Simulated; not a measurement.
# TePd: response to strain

Aim: deform TePd (equal xx and yy strain of +2 %) and compute stress, forces and field gradients with LAPW, PAW and all-electron datasets made for the crystal.

Method: DFT PBEsol, scalar-relativistic.

**1. The system as given**

Symmetry: P6_3/mmc, No. 194, hexagonal system. Conventional cell: a = 4.152 Å, b = 4.152 Å, c = 5.672 Å, α = 90.00°, β = 90.00°, γ = 120.00°. Around Te (site symmetry -6m2) lie 6 Pd at 2.79 Å. Around Pd (site symmetry -3m) lie 6 Te at 2.79 Å and 2 Pd at 2.84 Å.

Coordinates:

```cif
data_structure
_symmetry_space_group_name_H-M 'P6_3/mmc'
_symmetry_Int_Tables_number 194
_cell_length_a 4.1521
_cell_length_b 4.1521
_cell_length_c 5.6719
_cell_angle_alpha 90.000
_cell_angle_beta 90.000
_cell_angle_gamma 120.000
_cell_volume 84.68
loop_
_atom_site_label
_atom_site_type_symbol
_atom_site_symmetry_multiplicity
_atom_site_Wyckoff_symbol
_atom_site_fract_x
_atom_site_fract_y
_atom_site_fract_z
_atom_site_occupancy
Te1 Te 2 c 0.33333 0.66667 0.25000 1
Pd1 Pd 2 a 0.00000 0.00000 0.00000 1
```

The file gives the conventional cell by its symmetry; the runs use the cell typed in the input.

Atoms are numbered in the order of the input: Te1, Te2, Pd3, Pd4.

**2. The deformed structure**

Space group P6_3/mmc before, P6_3/mmc after.

**3. All-electron LAPW**

The input, input.yaml:

```yaml
crystal:
  lattice:
    - [4.2351401984, 0.0, 0.0]
    - [-2.1175700992, 3.6677390004, 0.0]
    - [0.0, 0.0, 5.6719]
  atoms:
    - { symbol: Te, position: [0.3333333333, 0.6666666667, 0.25] }
    - { symbol: Te, position: [0.6666666667, 0.3333333333, 0.75] }
    - { symbol: Pd, position: [0.0, 0.0, 0.0] }
    - { symbol: Pd, position: [0.0, 0.0, 0.5] }
kpoints:
  mp_grid: { grid: [11, 11, 7] }
  band_path:
    path:
      - [0.0, 0.0, 0.0]
      - [0.5, 0.0, 0.0]
      - [0.3333333333, 0.3333333333, 0.0]
      - [0.0, 0.0, 0.0]
      - [0.0, 0.0, 0.5]
      - [0.5, 0.0, 0.5]
      - [0.3333333333, 0.3333333333, 0.5]
      - [0.0, 0.0, 0.5]
      - [0.5, 0.0, 0.5]
    npoints: 5
scf:
  occupations: { method: fermi_dirac, width: 0.03 }
hamiltonian:
  xc: pbesol
  pseudopotentials: { kind: all_electron, lapw: { basis_error: 0.001 } }
output:
  forces: true
  stress: true
  eigenvalues: true
```

The run is started by

```sh
> dft run input.yaml --threads 1 --pin off --max-ram 4096MiB --backend cpu --events-out ev --progress --plain --runs-dir out
```

Log:

```text
LAPW: plane waves up to 8.087 Å⁻¹, error target 1.0e-3 eV per atom; small_component_spin mean_spin; Pd in spheres of 1.418 Å, 28 of its electrons in bands, Dirac shells []; Te in spheres of 1.409 Å, 24 of its electrons in bands, Dirac shells []
Engine: dft
Pseudopotentials: kind: all_electron
Pseudopotential: Te, LAPW, valence charge 24, Koelling and Harmon's equation, gaussian nucleus
Pseudopotential: Pd, LAPW, valence charge 28, Koelling and Harmon's equation, gaussian nucleus
Functional definition: PBEsol
  exchange = pbesol_x
  correlation = pbesol_c
Crystal: 4 atoms, lattice volume = 88.104 Å³
Basis set: ecut = 249.19781839259713 eV, 783 PW (Γ), exchange–correlation at level 2
Bands: 63, of which v1, the nominal top of the filled ones, is band 52 counted from 1 (51 counted from 0)
Symmetry: 24 space group operations
Space group: P63/mmc (ITA 194), of the structure as read, at distance tolerance 4.4e-5 Å
k-points: 64 of 847
Non-local potential: Te, projectors of the file, none
Non-local potential: Pd, projectors of the file, none
Initial density: superposition of atomic densities (chi_scale 0.1, normalization cell, long waves kept (reshape's long-wave potential 0.00 eV rms))
Initial wavefunctions: plane waves of lowest kinetic energy (no species holds an atomic orbital)
Functional: x = pbesol(κ = 0.804, μ = 0.12345679012345678), c = pbesol(β = 0.046)
iter 1 solved again at ethr=4.45e-3 eV; its pass at ethr=1.00e-1 eV (dr2=4.62e0 eV) is discarded
SCF iter   1: F=—  HF=-644097.851815 eV  |F-HF|=—  |Δ(HF+E_count)|=         —  Δρ=5.37e-2  dr2=4.63e0  ethr=4.45e-3  ⟨swp⟩=2.0  Hψ=24664  notcnv=0
preconditioner: auto → LDOS  [metal: Δε(μ)=0.027 eV  Ē_g=9.605 eV  σ=0.030 eV  W_gap=0.21  n_scr=34 (ndim 8)  ℏωp=22.4 eV  f_vac=0.073  D(μ)=3.94/eV (n_scr^D=34)  β→1.0]
iter 2 solved again at ethr=4.13e-4 eV; its pass at ethr=4.45e-3 eV (dr2=4.29e-1 eV) is discarded
SCF iter   2: F=—  HF=-644095.004099 eV  |F-HF|=—  |Δ(HF+E_count)|=    2.85e0  Δρ=1.64e-2  dr2=4.29e-1  ethr=4.13e-4  ⟨swp⟩=2.0  Hψ=20412  notcnv=0
SCF iter   3: F=—  HF=-644094.472329 eV  |F-HF|=—  |Δ(HF+E_count)|=   5.32e-1  Δρ=6.38e-3  dr2=5.19e-2  ethr=4.13e-4  ⟨swp⟩=3.0  Hψ=13049  notcnv=0
SCF iter   4: F=—  HF=-644094.346282 eV  |F-HF|=—  |Δ(HF+E_count)|=         —  Δρ=2.28e-3  dr2=8.64e-3  ethr=4.99e-5  ⟨swp⟩=2.0  Hψ=12046  notcnv=0
the basis was enlarged: its passes take 470.6 KiB over the memory plan, 1 of 1 planned eigensolver slots
SCF iter   5: F=—  HF=-644094.335462 eV  |F-HF|=—  |Δ(HF+E_count)|=   1.08e-2  Δρ=5.59e-4  dr2=6.11e-4  ethr=8.31e-6  ⟨swp⟩=2.0  Hψ=11670  notcnv=0
SCF iter   6: F=—  HF=-644094.335041 eV  |F-HF|=—  |Δ(HF+E_count)|=   4.22e-4  Δρ=1.32e-4  dr2=3.21e-5  ethr=5.87e-7  ⟨swp⟩=2.0  Hψ=11666  notcnv=0
SCF iter   7: F=—  HF=-644094.335030 eV  |F-HF|=—  |Δ(HF+E_count)|=   1.04e-5  Δρ=2.11e-5  dr2=3.20e-7  ethr=3.08e-8  ⟨swp⟩=2.0  Hψ=11666  notcnv=0
SCF iter   8: F=-644094.335030 eV  HF=-644094.335030 eV  |F-HF|=2.07e-8  |Δ(HF+E_count)|=   5.24e-8  Δρ=4.75e-6  dr2=1.96e-8  ethr=3.08e-10  ⟨swp⟩=2.0  Hψ=11666  notcnv=0
SCF 1 converged in 8 iterations: F = -644094.335030 eV  dr2 = 1.96e-8
NSCF: frozen V_eff on 41 k-points
SCF converged after 8 iterations
Free energy (F): -644094.335030 eV
Harris-Foulkes:  -644094.335030 eV  (|F-HF|=2.07e-8)
Internal energy: -644094.328771 eV  (E = F + TS)
E sigma→0 (E₀):  -644094.331901 eV
Entropy (-TS):   -0.006259 eV (-1.565 meV/atom)
Fermi energy:    16.110856 eV
--- Per-component energies (eV) ---
  E_band       = -8604.848943
  E_kinetic    = 676738.441845
  E_xc         = -17135.756344
  E_electrostatic = -1303697.014272  (all electrons and nuclei)
  E_smearing   = -0.006259  (= −TS)
  E_closure    = 0.000000  (closes the sum)
  E_atoms      = -644076.961637  (free atoms, spherical and without spin; not in F)
  Σ components = -644094.335030   (vs F -644094.335030, Δ=0.00e0)
  Basis errors (estimates in eV, not in F): energy 3.2e-4 per atom: plane waves 2.9e-4 (1.6e-4 summed), levels above the bands 5.9e-141, relativity 1.8e-8, radial functions 3.3e-5, core shells 2.1e-8; eigenvalues (radial functions only) 1.5e-6; not estimated: angular momenta, meshes, grids; target (lapw.basis_error) 1.0e-3; muffin-tin radii Pd 1.418 Å, Te 1.409 Å
--- Forces (eV/Å), atoms counted from 1 ---
  atom   1  Te     0.00000000     0.00000000    -0.00000000
  atom   2  Te     0.00000000    -0.00000000     0.00000000
  atom   3  Pd    -0.00000000     0.00000000     0.00000000
  atom   4  Pd     0.00000000    -0.00000000    -0.00000000
  max |Σ_I F_I| component: 8.10e-18 eV/Å
--- Stress (GPa, compression-positive) ---
       -5.061637      -0.000000       0.000000
       -0.000000      -5.061637      -0.000000
        0.000000      -0.000000      -4.368336
  P = ⅓ Tr σ = -4.8305 GPa (-48.305 kbar)
--- Band table (eV; the first three rows and the last of 64) ---
  k-point 0: bands = ["-308.6647", "-308.6647", "-308.6647", "-308.6647", "-308.6192", "-308.6192", "-308.6192", "-308.6192", "-308.6103", "-308.6103", "-143.7887", "-143.7887", "-93.8922", "-93.8921", "-93.8895", "-93.8895", "-93.8895", "-93.8895", "-68.3257", "-68.3134", "-34.1508", "-34.1183", "-34.1183", "-34.1028", "-34.1028", "-33.9892", "-21.3249", "-21.3249", "-21.3204", "-21.3204", "-21.3194", "-21.3189", "-21.3189", "-21.3187", "-21.3147", "-21.3147", "2.8811", "5.1419", "9.9015", "10.8827", "10.8827", "11.8002", "12.6150", "12.6150", "13.0839", "13.0839", "14.1210", "14.1210", "14.9925", "14.9925", "15.9461", "16.5866", "17.7271", "17.7271", "18.3770", "19.0222", "21.2567", "21.2567", "24.0471", "24.0471", "24.4609", "24.8969", "25.6424"]
  k-point 1: bands = ["-308.6647", "-308.6647", "-308.6647", "-308.6647", "-308.6192", "-308.6192", "-308.6192", "-308.6192", "-308.6103", "-308.6103", "-143.7887", "-143.7887", "-93.8922", "-93.8921", "-93.8895", "-93.8895", "-93.8895", "-93.8895", "-68.3251", "-68.3140", "-34.1428", "-34.1176", "-34.1176", "-34.1036", "-34.1036", "-33.9973", "-21.3245", "-21.3245", "-21.3205", "-21.3205", "-21.3194", "-21.3188", "-21.3188", "-21.3188", "-21.3151", "-21.3151", "2.9576", "4.9564", "10.1802", "10.9526", "10.9526", "11.8940", "12.6675", "12.6675", "12.8848", "12.8848", "13.9233", "13.9233", "15.3473", "15.3473", "15.6459", "16.0531", "17.6650", "17.6650", "18.6706", "19.4835", "21.2862", "21.2862", "23.5779", "23.5779", "24.0100", "25.0805", "25.4709"]
  k-point 2: bands = ["-308.6647", "-308.6647", "-308.6647", "-308.6647", "-308.6192", "-308.6192", "-308.6192", "-308.6192", "-308.6103", "-308.6103", "-143.7887", "-143.7887", "-93.8922", "-93.8921", "-93.8895", "-93.8895", "-93.8895", "-93.8895", "-68.3234", "-68.3157", "-34.1206", "-34.1154", "-34.1154", "-34.1058", "-34.1058", "-34.0199", "-21.3237", "-21.3237", "-21.3209", "-21.3209", "-21.3193", "-21.3189", "-21.3185", "-21.3185", "-21.3159", "-21.3159", "3.1826", "4.5159", "10.8794", "11.1593", "11.1593", "12.1234", "12.4295", "12.4295", "12.8188", "12.8188", "13.6300", "13.6300", "15.0118", "15.0841", "15.9793", "15.9793", "17.4678", "17.4678", "19.3370", "20.2201", "21.4015", "21.4015", "22.7941", "22.7941", "23.3140", "23.8607", "25.7890"]
  k-point 63: bands = ["-308.6647", "-308.6647", "-308.6647", "-308.6647", "-308.6192", "-308.6192", "-308.6192", "-308.6192", "-308.6103", "-308.6103", "-143.7887", "-143.7887", "-93.8922", "-93.8922", "-93.8895", "-93.8895", "-93.8895", "-93.8895", "-68.3209", "-68.3182", "-34.1134", "-34.1131", "-34.1099", "-34.1097", "-34.0882", "-34.0523", "-21.3225", "-21.3225", "-21.3218", "-21.3197", "-21.3191", "-21.3189", "-21.3180", "-21.3178", "-21.3155", "-21.3154", "4.4866", "4.5113", "10.4833", "10.5784", "11.0491", "11.5652", "12.0315", "12.0694", "13.0334", "13.3130", "13.3371", "13.4611", "13.8195", "13.8614", "14.2472", "14.4045", "17.7530", "18.0363", "20.8446", "21.2764", "21.7737", "22.0875", "23.6944", "23.9942", "24.4846", "24.8720", "26.0259"]
```

Wall time 69 s (1 thread of AMD EPYC 7R43 (Zen 3), shared host); peak memory 0.84 GiB.

Read from it: pressure -4.83 GPa; no gap.

**4. Frozen-core PAW**

The input, input.yaml:

```yaml
crystal:
  lattice:
    - [4.2351401984, 0.0, 0.0]
    - [-2.1175700992, 3.6677390004, 0.0]
    - [0.0, 0.0, 5.6719]
  atoms:
    - { symbol: Te, position: [0.3333333333, 0.6666666667, 0.25] }
    - { symbol: Te, position: [0.6666666667, 0.3333333333, 0.75] }
    - { symbol: Pd, position: [0.0, 0.0, 0.0] }
    - { symbol: Pd, position: [0.0, 0.0, 0.5] }
kpoints:
  mp_grid: { grid: [11, 11, 7] }
scf:
  occupations: { method: fermi_dirac, width: 0.03 }
hamiltonian:
  xc: pbesol
  pseudopotentials: { kind: paw }
output:
  forces: true
  stress: true
  eigenvalues: true
  efg: { contact_densities: true }
  write_density: true
  write_potential: true
  elf: true
  volumetric_format: npy
```

The run is started by

```sh
> dft run input.yaml --threads 1 --pin off --max-ram 4096MiB --backend cpu --events-out ev --progress --plain --runs-dir out
```

Log:

```text
Pd, Te: output.efg is read without spin–orbit coupling, which moves field gradients at and beside such atoms by some per cent and up to a factor of two; PAW files take it under magnetization.noncollinear and magnetization.spin_orbit
[... 1 set-up line as earlier in the session ...]
Pseudopotentials: kind: paw
Pseudopotential: Te, paw, valence charge 16, recommended cutoff 420 eV (normal)
Pseudopotential: Pd, paw, valence charge 18, recommended cutoff 420 eV (normal)
[... 3 set-up lines as earlier in the session ...]
Crystal: 4 atoms, lattice volume = 88.104 Å³
Basis set: ecut = 420 eV, 1705 PW (Γ), exchange–correlation on 60×60×80 points (8 copies of the dense FFT grid, shifted against one another)
Bands: 41, of which v1, the nominal top of the filled ones, is band 34 counted from 1 (33 counted from 0)
[... 2 set-up lines as earlier in the session ...]
k-points: 64 of 847
Non-local potential: Te, projectors of the file, l = 0: 2, l = 1: 2, l = 2: 2, l = 3: 2
Non-local potential: Pd, projectors of the file, l = 0: 2, l = 1: 2, l = 2: 2, l = 3: 1
PAW form: soft (Blöchl's): semilocal exchange-correlation on the pseudo side does not see the compensation charge
PAW frozen core: Te, regenerated for the run's functional, and the local potential with it (the file was generated under x = pbe(κ = 0.804, μ = 0.2195149727645171), c = pbe(β = 0.06672455060314922))
PAW frozen core: Pd, regenerated for the run's functional, and the local potential with it (the file was generated under x = pbe(κ = 0.804, μ = 0.2195149727645171), c = pbe(β = 0.06672455060314922))
PAW one-centre angular grid: Te, 590 points (default); XC on 64 Gauss nodes
PAW one-centre angular grid: Pd, 590 points (default); XC on 64 Gauss nodes
Initial density: superposition of atomic densities (neutral atoms: chi_scale 0, normalization atom), corrected by the library's trained network
Initial wavefunctions: pseudopotential atomic-orbital guess
[... 1 set-up line as earlier in the session ...]
SCF iter   1: F=—  HF=-27617.791948 eV  |F-HF|=—  |Δ(HF+E_count)|=         —  Δρ=8.33e-3  dr2=6.89e-2  ethr=1.77e-3  ⟨swp⟩=6.9  Hψ=10760  notcnv=0  defer=4
preconditioner: auto → LDOS  [metal: Δε(μ)=0.031 eV  Ē_g=8.388 eV  σ=0.030 eV  W_gap=0.25  n_scr=22 (ndim 8)  ℏωp=22.4 eV  f_vac=0.024  D(μ)=2.10/eV (n_scr^D=20)  β→1.0]
SCF iter   2: F=—  HF=-27617.785740 eV  |F-HF|=—  |Δ(HF+E_count)|=   6.21e-3  Δρ=6.32e-3  dr2=2.83e-2  ethr=1.01e-4  ⟨swp⟩=2.8  Hψ=5618  notcnv=0  defer=101
SCF iter   3: F=—  HF=-27617.777445 eV  |F-HF|=—  |Δ(HF+E_count)|=   8.29e-3  Δρ=7.18e-4  dr2=4.96e-4  ethr=4.16e-5  ⟨swp⟩=2.0  Hψ=4916  notcnv=0  defer=101
SCF iter   4: F=—  HF=-27617.777365 eV  |F-HF|=—  |Δ(HF+E_count)|=   8.04e-5  Δρ=5.41e-5  dr2=2.04e-6  ethr=7.29e-7  ⟨swp⟩=2.0  Hψ=3317  notcnv=0  defer=101
SCF iter   5: F=—  HF=-27617.777372 eV  |F-HF|=—  |Δ(HF+E_count)|=   7.29e-6  Δρ=1.21e-5  dr2=8.45e-8  ethr=3.00e-9  ⟨swp⟩=2.0  Hψ=4517  notcnv=0  defer=101
SCF iter   6: F=-27617.777372 eV  HF=-27617.777372 eV  |F-HF|=4.62e-9  |Δ(HF+E_count)|=   1.18e-8  Δρ=2.37e-6  dr2=6.77e-9  ethr=1.24e-10  ⟨swp⟩=11.4  Hψ=18116  notcnv=0
SCF 1 converged in 6 iterations: F = -27617.777372 eV  dr2 = 6.77e-9
SCF converged after 6 iterations
Free energy (F): -27617.777372 eV
Harris-Foulkes:  -27617.777372 eV  (|F-HF|=4.62e-9)
Internal energy: -27617.771114 eV  (E = F + TS)
E sigma→0 (E₀):  -27617.774243 eV
Entropy (-TS):   -0.006258 eV (-1.564 meV/atom)
Fermi energy:    13.998486 eV
--- Per-component energies (eV) ---
  E_band       = -874.136141
  E_kinetic    = 1390.101290
  E_local      = -6717.563962  (includes V_loc(G=0)·N_el)
  E_nonlocal   = -175.450104
  E_hartree    = 3341.087795
  E_xc         = -582.050775
  E_vxc        = -630.666042  (∫ρ·V_xc dr)
  E_paw        = -16541.184559  (= ΣΔE_a)
  E_vpaw       = -1422.732048  (= ΣTr[D̂ρ^β])
  E_aug_tail   = 0.000052  (compensation charges beyond the density's cutoff)
  E_ewald      = -8334.065529
  E_core_change = 1.354679  (= ΣΔE_core)
  E_smearing   = -0.006258  (= −TS)
  E_closure    = 0.000000  (closes the sum)
  Σ components = -27617.777372   (vs F -27617.777372, Δ=0.00e0)
--- Forces (eV/Å), atoms counted from 1 ---
  atom   1  Te    -0.00000000    -0.00000000     0.00000000
  atom   2  Te    -0.00000000     0.00000000     0.00000000
  atom   3  Pd     0.00000000    -0.00000000    -0.00000000
  atom   4  Pd     0.00000000    -0.00000000    -0.00000000
  max |Σ_I F_I| component: 3.47e-18 eV/Å
--- Stress (GPa, compression-positive) ---
       -5.054721      -0.000000       0.000000
       -0.000000      -5.054721      -0.000000
        0.000000      -0.000000      -4.350844
  P = ⅓ Tr σ = -4.8201 GPa (-48.201 kbar)
--- PAW observables at the nuclei: V_zz in 10²¹ V/m², potentials from the cell's mean, atoms counted from 1 ---
  atom   1  Te V_zz =    +0.921431   η = 0.0000   by run symmetry: allowed
            electrostatic potential = -8652.074645 V   contact ρ = 1466685.616817 e/Å³
  atom   2  Te V_zz =    +0.921431   η = 0.0000   by run symmetry: allowed
            electrostatic potential = -8652.074645 V   contact ρ = 1466685.616817 e/Å³
  atom   3  Pd V_zz =    -3.566960   η = 0.0000   by run symmetry: allowed
            electrostatic potential = -7249.867031 V   contact ρ = 864327.490379 e/Å³
  atom   4  Pd V_zz =    -3.566960   η = 0.0000   by run symmetry: allowed
            electrostatic potential = -7249.867031 V   contact ρ = 864327.490379 e/Å³
--- Band table (eV; the first three rows and the last of 64) ---
  k-point 0: bands = ["-70.4472", "-70.4348", "-36.2669", "-36.2368", "-36.2368", "-36.2213", "-36.2213", "-36.1056", "-23.4437", "-23.4437", "-23.4391", "-23.4391", "-23.4386", "-23.4379", "-23.4376", "-23.4376", "-23.4336", "-23.4336", "0.7671", "3.0285", "7.7905", "8.7728", "8.7728", "9.6914", "10.5047", "10.5047", "10.9723", "10.9723", "12.0095", "12.0095", "12.8802", "12.8802", "13.8348", "14.4732", "15.6146", "15.6146", "16.2659", "16.9082", "19.1455", "19.1455", "21.9368"]
  k-point 1: bands = ["-70.4466", "-70.4355", "-36.2590", "-36.2360", "-36.2360", "-36.2221", "-36.2221", "-36.1136", "-23.4434", "-23.4434", "-23.4392", "-23.4392", "-23.4385", "-23.4379", "-23.4375", "-23.4375", "-23.4339", "-23.4339", "0.8436", "2.8430", "8.0691", "8.8426", "8.8426", "9.7849", "10.5572", "10.5572", "10.7733", "10.7733", "11.8119", "11.8119", "13.2349", "13.2349", "13.5345", "13.9401", "15.5524", "15.5524", "16.5596", "17.3688", "19.1752", "19.1752", "21.4682"]
  k-point 2: bands = ["-70.4449", "-70.4372", "-36.2367", "-36.2339", "-36.2339", "-36.2242", "-36.2242", "-36.1362", "-23.4425", "-23.4425", "-23.4396", "-23.4396", "-23.4384", "-23.4380", "-23.4372", "-23.4372", "-23.4347", "-23.4347", "1.0687", "2.4024", "8.7684", "9.0491", "9.0491", "10.0140", "10.3182", "10.3182", "10.7084", "10.7084", "11.5188", "11.5188", "12.9003", "12.9716", "13.8667", "13.8667", "15.3551", "15.3551", "17.2261", "18.1048", "19.2910", "19.2910", "20.6847"]
  k-point 63: bands = ["-70.4423", "-70.4396", "-36.2319", "-36.2316", "-36.2284", "-36.2282", "-36.2044", "-36.1686", "-23.4415", "-23.4414", "-23.4407", "-23.4384", "-23.4378", "-23.4376", "-23.4367", "-23.4366", "-23.4345", "-23.4344", "2.3743", "2.3991", "8.3722", "8.4673", "8.9383", "9.4544", "9.9206", "9.9584", "10.9230", "11.2020", "11.2261", "11.3505", "11.7075", "11.7492", "12.1353", "12.2924", "15.6403", "15.9234", "18.7292", "19.1601", "19.6595", "19.9740", "21.5854"]
```

Run time: 11 s. Hardware: 1 thread of AMD EPYC 7R43 (Zen 3), shared host; peak memory 0.58 GiB.

This run gives: pressure -4.82 GPa; no gap; Vzz Te1 0.92 (η = 0.00), Pd3 -3.57 (η = 0.00) (10²¹ V/m²).

Density in a lattice plane of the grid's cell (edges 4.24 and 5.67 Å, at 0.000 of the third edge), which holds Pd.

Ten even steps from '0' (0.11 e/Å³) to '9' (13.86 e/Å³):
```
874100000000000147
432000000000000023
100000000000000000
000000000000000000
000000000000000000
000000000000000000
100000000000000000
432000000000000023
874100000000000147
996200000000000269
874100000000000147
432000000000000023
100000000000000000
000000000000000000
000000000000000000
000000000000000000
100000000000000000
432000000000000023
874100000000000147
996200000000000269
```
Columns run along the first of these edges and rows up along the second, over one cell in 18 and 20 even steps from the bottom left corner. Atoms in the plane (fractional): Pd at (0.00, 0.00), Pd at (0.00, 0.50).

ELF in the same plane.

Ten even steps from ' ' (0.16) to '@' (0.54):
```
++##@@%%--..................--%%@@##
@@@@%%++....::--==++==--::....++%%@@
**++--....::==**##%%##**==::....--++
....    ..--**%%%%%%%%%%**--..    ..
      ..::==##%%%%%%%%%%##==::..    
....    ..--**%%%%%%%%%%**--..    ..
**++--....::==**##%%##**==::....--++
@@@@%%++....::--======--::....++%%@@
++##@@%%--..................--%%@@##
::==%%%%==..              ..==%%%%==
++##@@%%--..................--%%@@##
@@@@%%++....::--======--::....++%%@@
**++--....::==**##%%##**==::....--++
....    ..--**%%%%%%%%%%**--..    ..
      ..::==##%%%%%%%%%%##==::..    
....    ..--**%%%%%%%%%%**--..    ..
**++--....::==**##%%##**==::....--++
@@@@%%++....::--==++==--::....++%%@@
++##@@%%--..................--%%@@##
..==%%%%==..              ..==%%%%==
```
Columns run along the first of these edges and rows up along the second, over one cell in 18 and 20 even steps from the bottom left corner. Atoms in the plane (fractional): Pd at (0.00, 0.00), Pd at (0.00, 0.50).

Both are smooth fields of the valence electrons: close to the nuclei they are not physical.

The highest ELF values outside the cores: 0.55 on the Te–Pd line, 1.2 Å from Te; 0.55 beside Te, off the lines to its neighbours, 1.2 Å from Te.

(Part 1 of 2 ends here.)
